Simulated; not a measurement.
# ZnClF: one molecule under many settings

How do the results and run time of ZnClF respond when the settings are drawn wide?

Program: an electronic-structure code, Gaussian basis. Level of theory: the settings change from run to run. These are calculated values, not measurements.

## (1) The geometry

The structure was relaxed beforehand with PBE0-D4 in a triple-zeta def2 set.

3 atoms, charge 0, spin multiplicity 1.

Atoms are counted from 1 here; the program's logs count them from 0.

Bond lengths: F1–Zn2 1.739 Å, Zn2–Cl3 2.073 Å. Angles: F1–Zn2–Cl3 180.0°.

## (2) wB97X/pcseg-2

This run has atoms shaken by 0.03 Å.

in.yaml

```yaml
crystal:
  periodic: [false, false, false]
  atoms:
    - {symbol: F, position_ang: [-1.502636, 0.768754, -0.738700]}
    - {symbol: Zn, position_ang: [-0.116259, 0.025637, -0.054350]}
    - {symbol: Cl, position_ang: [1.558821, -0.910948, 0.830936]}
basis:
  gaussian: {orbitals: pcseg-2}
hamiltonian: {xc: {name: wB97X}}
```

Started as:

```bash
$ dft run in.yaml --threads 4 --pin off --events-out ev --progress --plain --max-ram 10444MiB
```

What it wrote:

```text
Functional definition: wB97X
  name "wB97X"
  cite "Chai & Head-Gordon, J. Chem. Phys. 128, 084106 (2008) doi:10.1063/1.2834918"
  cite "Becke, J. Chem. Phys. 107, 8554 (1997) doi:10.1063/1.475007"
  parameter omega = 0.3/bohr
  parameter cx = 0.157706
  parameter cx1 = 0.726479
  parameter cx2 = 1.04760
  parameter cx3 = -5.70635
  parameter cx4 = 13.2794
  parameter css1 = -4.33879
  parameter css2 = 18.2308
  parameter css3 = -31.7430
  parameter css4 = 17.2901
  parameter cos1 = 2.37031
  parameter cos2 = -11.3995
  parameter cos3 = 6.58405
  parameter cos4 = -3.78132
  # The coefficients of nought are those of the uniform gas.
  exchange = spin_sum(e_x_unif_sr(omega)*poly(b97_u_x, 1 - cx, cx1, cx2, cx3, cx4)) + cx*exact_x_sr(omega)
      + exact_x_lr(omega)
  correlation = spin_sum(e_c_pw_same_spin*poly(b97_u_same, 1, css1, css2, css3, css4))
      + integral(e_c_pw_opposite_spin*poly(b97_u_opposite, 1, cos1, cos2, cos3, cos4))
911 factors; their error is unknown
108 factors; integrals over basis functions are off by at most 9.3e-5 eV
mean field evaluation 1: about -63661.1192 eV, gradient 5.2e1 eV
mean field evaluation 2: about -63658.0124 eV, gradient 8.0e1 eV
mean field evaluation 4: about -63664.9193 eV, gradient 1.5e0 eV
mean field evaluation 8: about -63665.1080 eV, gradient 1.8e-1 eV
mean field evaluation 16: about -63665.1080 eV, gradient 6.6e-5 eV
mean field -63665.10801483 eV, -2339.6495657848 hartree, gradient 6.6e-5 eV, S^2 0.000000; 0 other end points of the search recorded, 0 dependent functions left out
reference -63665.10799012 eV, -2339.6495648767 hartree; 28, 28 occupied and 92, 92 virtual orbitals, 911 factors
Total energy: -63665.10799012 eV, -2339.6495648767 hartree
```

It took 1.8 s on 4 threads of Arm Neoverse V1, shared host.

## (3) HSE06/def2-TZVP

Set apart from the defaults: multiplicity 3, atoms shaken by 0.15 Å, finite nuclei.

in.yaml

```yaml
crystal:
  periodic: [false, false, false]
  atoms:
    - {symbol: F, position_ang: [-1.191680, 0.724499, -0.806449]}
    - {symbol: Zn, position_ang: [-0.302425, -0.136284, 0.378777]}
    - {symbol: Cl, position_ang: [1.590241, -0.942497, 0.688190]}
basis:
  gaussian: {orbitals: def2-TZVP, nuclear_model: gaussian}
magnetization: {spin_polarized: true, initial_magnetization: 2}
hamiltonian: {xc: {name: HSE06}}
output: {forces: true}
```

The command is unchanged.

What it wrote:

```text
Functional definition: HSE06
  name "HSE06"
  cite "Heyd, Scuseria & Ernzerhof, J. Chem. Phys. 118, 8207 (2003) doi:10.1063/1.1564060"
  cite "Krukau, Vydrov, Izmaylov & Scuseria, J. Chem. Phys. 125, 224106 (2006) doi:10.1063/1.2404663"
  cite "Heyd & Scuseria, J. Chem. Phys. 120, 7274 (2004) doi:10.1063/1.1668634"
  cite "Ernzerhof & Perdew, J. Chem. Phys. 109, 3313 (1998) doi:10.1063/1.476928"
  cite "Perdew, Burke & Ernzerhof, Phys. Rev. Lett. 77, 3865 (1996) doi:10.1103/PhysRevLett.77.3865"
  parent pbe
  parameter a = 0.25
  parameter omega = 0.11/bohr
  # The whole range is PBE's own exchange, as in plane waves. The composition of these papers is wPBEh.
  exchange = pbe_x - a*pbe_x_sr(omega) + a*exact_x_sr(omega)
  correlation = pbe_c
965 factors; their error is unknown
44 factors; integrals over basis functions are off by at most 9.2e-6 eV
mean field evaluation 1: about -63639.5058 eV, gradient 3.9e1 eV
mean field evaluation 2: about -63583.7873 eV, gradient 1.3e2 eV
mean field evaluation 4: about -63637.7928 eV, gradient 3.6e1 eV
mean field evaluation 8: about -63643.6657 eV, gradient 7.2e-1 eV
mean field evaluation 16: about -63643.7999 eV, gradient 2.7e-2 eV
mean field evaluation 32: about -63643.7999 eV, gradient 6.1e-6 eV
mean field evaluation 64: about -63643.5840 eV, gradient 2.9e0 eV
mean field -63643.79991970 eV, -2338.8665077321 hartree, gradient 6.1e-6 eV, S^2 2.007892; 8 other end points of the search recorded, 0 dependent functions left out
the calculation of the forces begins
reference -63643.79995893 eV, -2338.8665091735 hartree; 29, 27 occupied and 87, 89 virtual orbitals, 965 factors
Total energy: -63643.79995893 eV, -2338.8665091735 hartree
Atom 0 at    -1.191680     0.724499    -0.806449 Å, force    -0.860783     1.296243    -2.146204 eV/Å
Atom 1 at    -0.302425    -0.136284     0.378777 Å, force    -2.074533    -0.263443     2.135677 eV/Å
Atom 2 at     1.590241    -0.942497     0.688190 Å, force     2.935316    -1.032800     0.010527 eV/Å
Dipole moment:     0.619893    -0.270773     0.115836 e Å
```

Run time: 8.5 s. Hardware: 4 threads of Arm Neoverse V1, shared host; peak memory 0.48 GiB.

Largest force 3.112 eV/Å, dipole 3.30 D, ⟨S²⟩ 2.008.

## (4) r2SCAN/def2-TZVP

This run has charge +1, multiplicity 2.

in.yaml

```yaml
crystal:
  periodic: [false, false, false]
  atoms:
    - {symbol: F, position_ang: [-1.496672, 0.787605, -0.739786]}
    - {symbol: Zn, position_ang: [-0.093403, 0.027100, -0.048639]}
    - {symbol: Cl, position_ang: [1.579175, -0.879504, 0.775126]}
basis:
  gaussian: {orbitals: def2-TZVP}
total_charge: 1
magnetization: {spin_polarized: true, initial_magnetization: 1}
hamiltonian: {xc: {name: r2SCAN}}
output: {forces: true}
```

Launched as before.

What it wrote:

```text
Functional definition: r2SCAN
  name "r2SCAN"
  cite "Furness, Kaplan, Ning, Perdew & Sun, J. Phys. Chem. Lett. 11, 8208 (2020) doi:10.1021/acs.jpclett.0c02405"
  cite "Furness, Kaplan, Ning, Perdew & Sun, J. Phys. Chem. Lett. 11, 9248 (2020) doi:10.1021/acs.jpclett.0c03077"
  parent r2scan
  parameter k0 = 0.174
  parameter k1 = 0.065
  parameter a1 = 4.9479
  exchange = r2scan_x(k0 = k0, k1 = k1, a1 = a1)
  correlation = r2scan_c
872 factors; their error is unknown
mean field evaluation 1: about -63623.2052 eV, gradient 9.6e1 eV
mean field evaluation 2: about -63352.3569 eV, gradient 2.5e2 eV
mean field evaluation 4: about -63634.3036 eV, gradient 6.0e1 eV
mean field evaluation 8: about -63648.8867 eV, gradient 7.8e0 eV
mean field evaluation 16: about -63649.2105 eV, gradient 4.1e-2 eV
mean field evaluation 32: about -63649.1998 eV, gradient 7.8e-6 eV
mean field evaluation 64: about -63649.2137 eV, gradient 9.3e-2 eV
mean field evaluation 96: about -63649.1998 eV, gradient 1.1e-3 eV
mean field evaluation 128: about -63649.1998 eV, gradient 5.5e-5 eV
mean field evaluation 160: about -63649.1998 eV, gradient 4.7e-4 eV
mean field -63649.19983164 eV, -2339.0649508355 hartree, gradient 2.4e-11 eV, S^2 0.756016; 11 other end points of the search recorded, 0 dependent functions left out
the calculation of the forces begins
reference -63649.19984362 eV, -2339.0649512759 hartree; 28, 27 occupied and 88, 89 virtual orbitals, 872 factors
Total energy: -63649.19984362 eV, -2339.0649512759 hartree
Atom 0 at    -1.496672     0.787605    -0.739786 Å, force     0.087312    -0.047274     0.043016 eV/Å
Atom 1 at    -0.093403     0.027100    -0.048639 Å, force    -0.689027     0.373391    -0.339379 eV/Å
Atom 2 at     1.579175    -0.879504     0.775126 Å, force     0.601716    -0.326117     0.296363 eV/Å
Dipole moment:     0.456629    -0.247455     0.224903 e Å
```

Run time: 72 s. Hardware: 4 threads of Arm Neoverse V1, shared host.

Largest force 0.854 eV/Å, ⟨S²⟩ 0.756.

## (5) SPW92/def2-mTZVP

Edit in.yaml of step 4 so:

```diff
@@ -7,6 +7,4 @@
 basis:
-  gaussian: {orbitals: def2-TZVP}
-total_charge: 1
-magnetization: {spin_polarized: true, initial_magnetization: 1}
-hamiltonian: {xc: {name: r2SCAN}}
+  gaussian: {orbitals: def2-mTZVP}
+hamiltonian: {xc: {name: SPW92}}
 output: {forces: true}
```

The command is unchanged.

What it wrote:

```text
Functional definition: SPW92
  name "SPW92"
  cite "Dirac, Proc. Camb. Phil. Soc. 26, 376 (1930) doi:10.1017/S0305004100016108"
  cite "Slater, Phys. Rev. 81, 385 (1951) doi:10.1103/PhysRev.81.385"
  cite "Perdew & Wang, Phys. Rev. B 45, 13244 (1992) doi:10.1103/PhysRevB.45.13244"
  exchange = slater_x
  correlation = pw_c
750 factors; their error is unknown
mean field evaluation 1: about -63520.5728 eV, gradient 7.3e1 eV
mean field evaluation 2: about -63451.2988 eV, gradient 2.4e2 eV
mean field evaluation 4: about -63526.1457 eV, gradient 1.9e1 eV
mean field evaluation 8: about -63526.5927 eV, gradient 8.9e-2 eV
mean field evaluation 16: about -63526.5767 eV, gradient 8.7e-5 eV
mean field -63526.57667300 eV, -2334.5586328726 hartree, gradient 8.7e-5 eV, S^2 0.000000; 0 other end points of the search recorded, 0 dependent functions left out
the calculation of the forces begins
reference -63526.57670303 eV, -2334.5586339762 hartree; 28, 28 occupied and 46, 46 virtual orbitals, 750 factors
Total energy: -63526.57670303 eV, -2334.5586339762 hartree
Atom 0 at    -1.496672     0.787605    -0.739786 Å, force     0.456434    -0.247298     0.224817 eV/Å
Atom 1 at    -0.093403     0.027100    -0.048639 Å, force    -0.170173     0.092076    -0.083839 eV/Å
Atom 2 at     1.579175    -0.879504     0.775126 Å, force    -0.286261     0.155222    -0.140978 eV/Å
Dipole moment:     0.099768    -0.054022     0.049146 e Å
```

It took 0.4 s on 4 threads of Arm Neoverse V1, shared host.

Largest force 0.566 eV/Å, dipole 0.59 D.

## (6) wB97X-V/x2c-TZVPPall

Edit in.yaml of step 5 so:

```diff
@@ -7,4 +7,4 @@
 basis:
-  gaussian: {orbitals: def2-mTZVP}
-hamiltonian: {xc: {name: SPW92}}
+  gaussian: {orbitals: x2c-TZVPPall}
+hamiltonian: {xc: {name: wB97X-V}}
 output: {forces: true}
```

Launched as before.

What it wrote:

```text
Functional definition: wB97X-V
  name "wB97X-V"
  cite "Mardirossian & Head-Gordon, Phys. Chem. Chem. Phys. 16, 9904 (2014) doi:10.1039/C3CP54374A"
  cite "Becke, J. Chem. Phys. 107, 8554 (1997) doi:10.1063/1.475007"
  cite "Vydrov & Van Voorhis, J. Chem. Phys. 133, 244103 (2010) doi:10.1063/1.3521275"
  parameter omega = 0.3/bohr
  parameter cx = 0.167
  parameter cx1 = 0.603
  parameter cx2 = 1.194
  parameter css0 = 0.556
  parameter css1 = -0.257
  parameter cos0 = 1.219
  parameter cos1 = -1.850
  parameter b = 6.0
  parameter c = 0.01
  exchange = spin_sum(e_x_unif_sr(omega)*poly(b97_u_x, 1 - cx, cx1, cx2)) + cx*exact_x_sr(omega) + exact_x_lr(omega)
  correlation = spin_sum(e_c_pw_same_spin*poly(b97_u_same, css0, css1))
      + integral(e_c_pw_opposite_spin*poly(b97_u_opposite, cos0, cos1)) + vv10(b, c)
994 factors; their error is unknown
125 factors; integrals over basis functions are off by at most 3.5e-5 eV
mean field evaluation 1: about -64142.8978 eV, gradient 5.0e1 eV
mean field evaluation 2: about -64139.8067 eV, gradient 8.3e1 eV
mean field evaluation 4: about -64146.4651 eV, gradient 2.2e0 eV
mean field evaluation 8: about -64146.4724 eV, gradient 5.4e-2 eV
mean field evaluation 16: about -64146.6246 eV, gradient 2.9e-5 eV
mean field -64146.62457750 eV, -2357.3449730794 hartree, gradient 6.7e-6 eV, S^2 0.000000; 0 other end points of the search recorded, 0 dependent functions left out
the calculation of the forces begins
reference -64146.62457617 eV, -2357.3449730304 hartree; 28, 28 occupied and 109, 109 virtual orbitals, 994 factors
Total energy: -64146.62457617 eV, -2357.3449730304 hartree
Relativity: scalar
Atom 0 at    -1.496672     0.787605    -0.739786 Å, force     0.232312    -0.125831     0.114431 eV/Å
Atom 1 at    -0.093403     0.027100    -0.048639 Å, force     0.022086    -0.012121     0.010853 eV/Å
Atom 2 at     1.579175    -0.879504     0.775126 Å, force    -0.254398     0.137953    -0.125284 eV/Å
Dipole moment:     0.092806    -0.050245     0.045718 e Å
```

Wall time 3 s (4 threads of Arm Neoverse V1, shared host); peak memory 0.34 GiB.

Largest force 0.315 eV/Å, dipole 0.55 D.

[end of part 1 of 2]
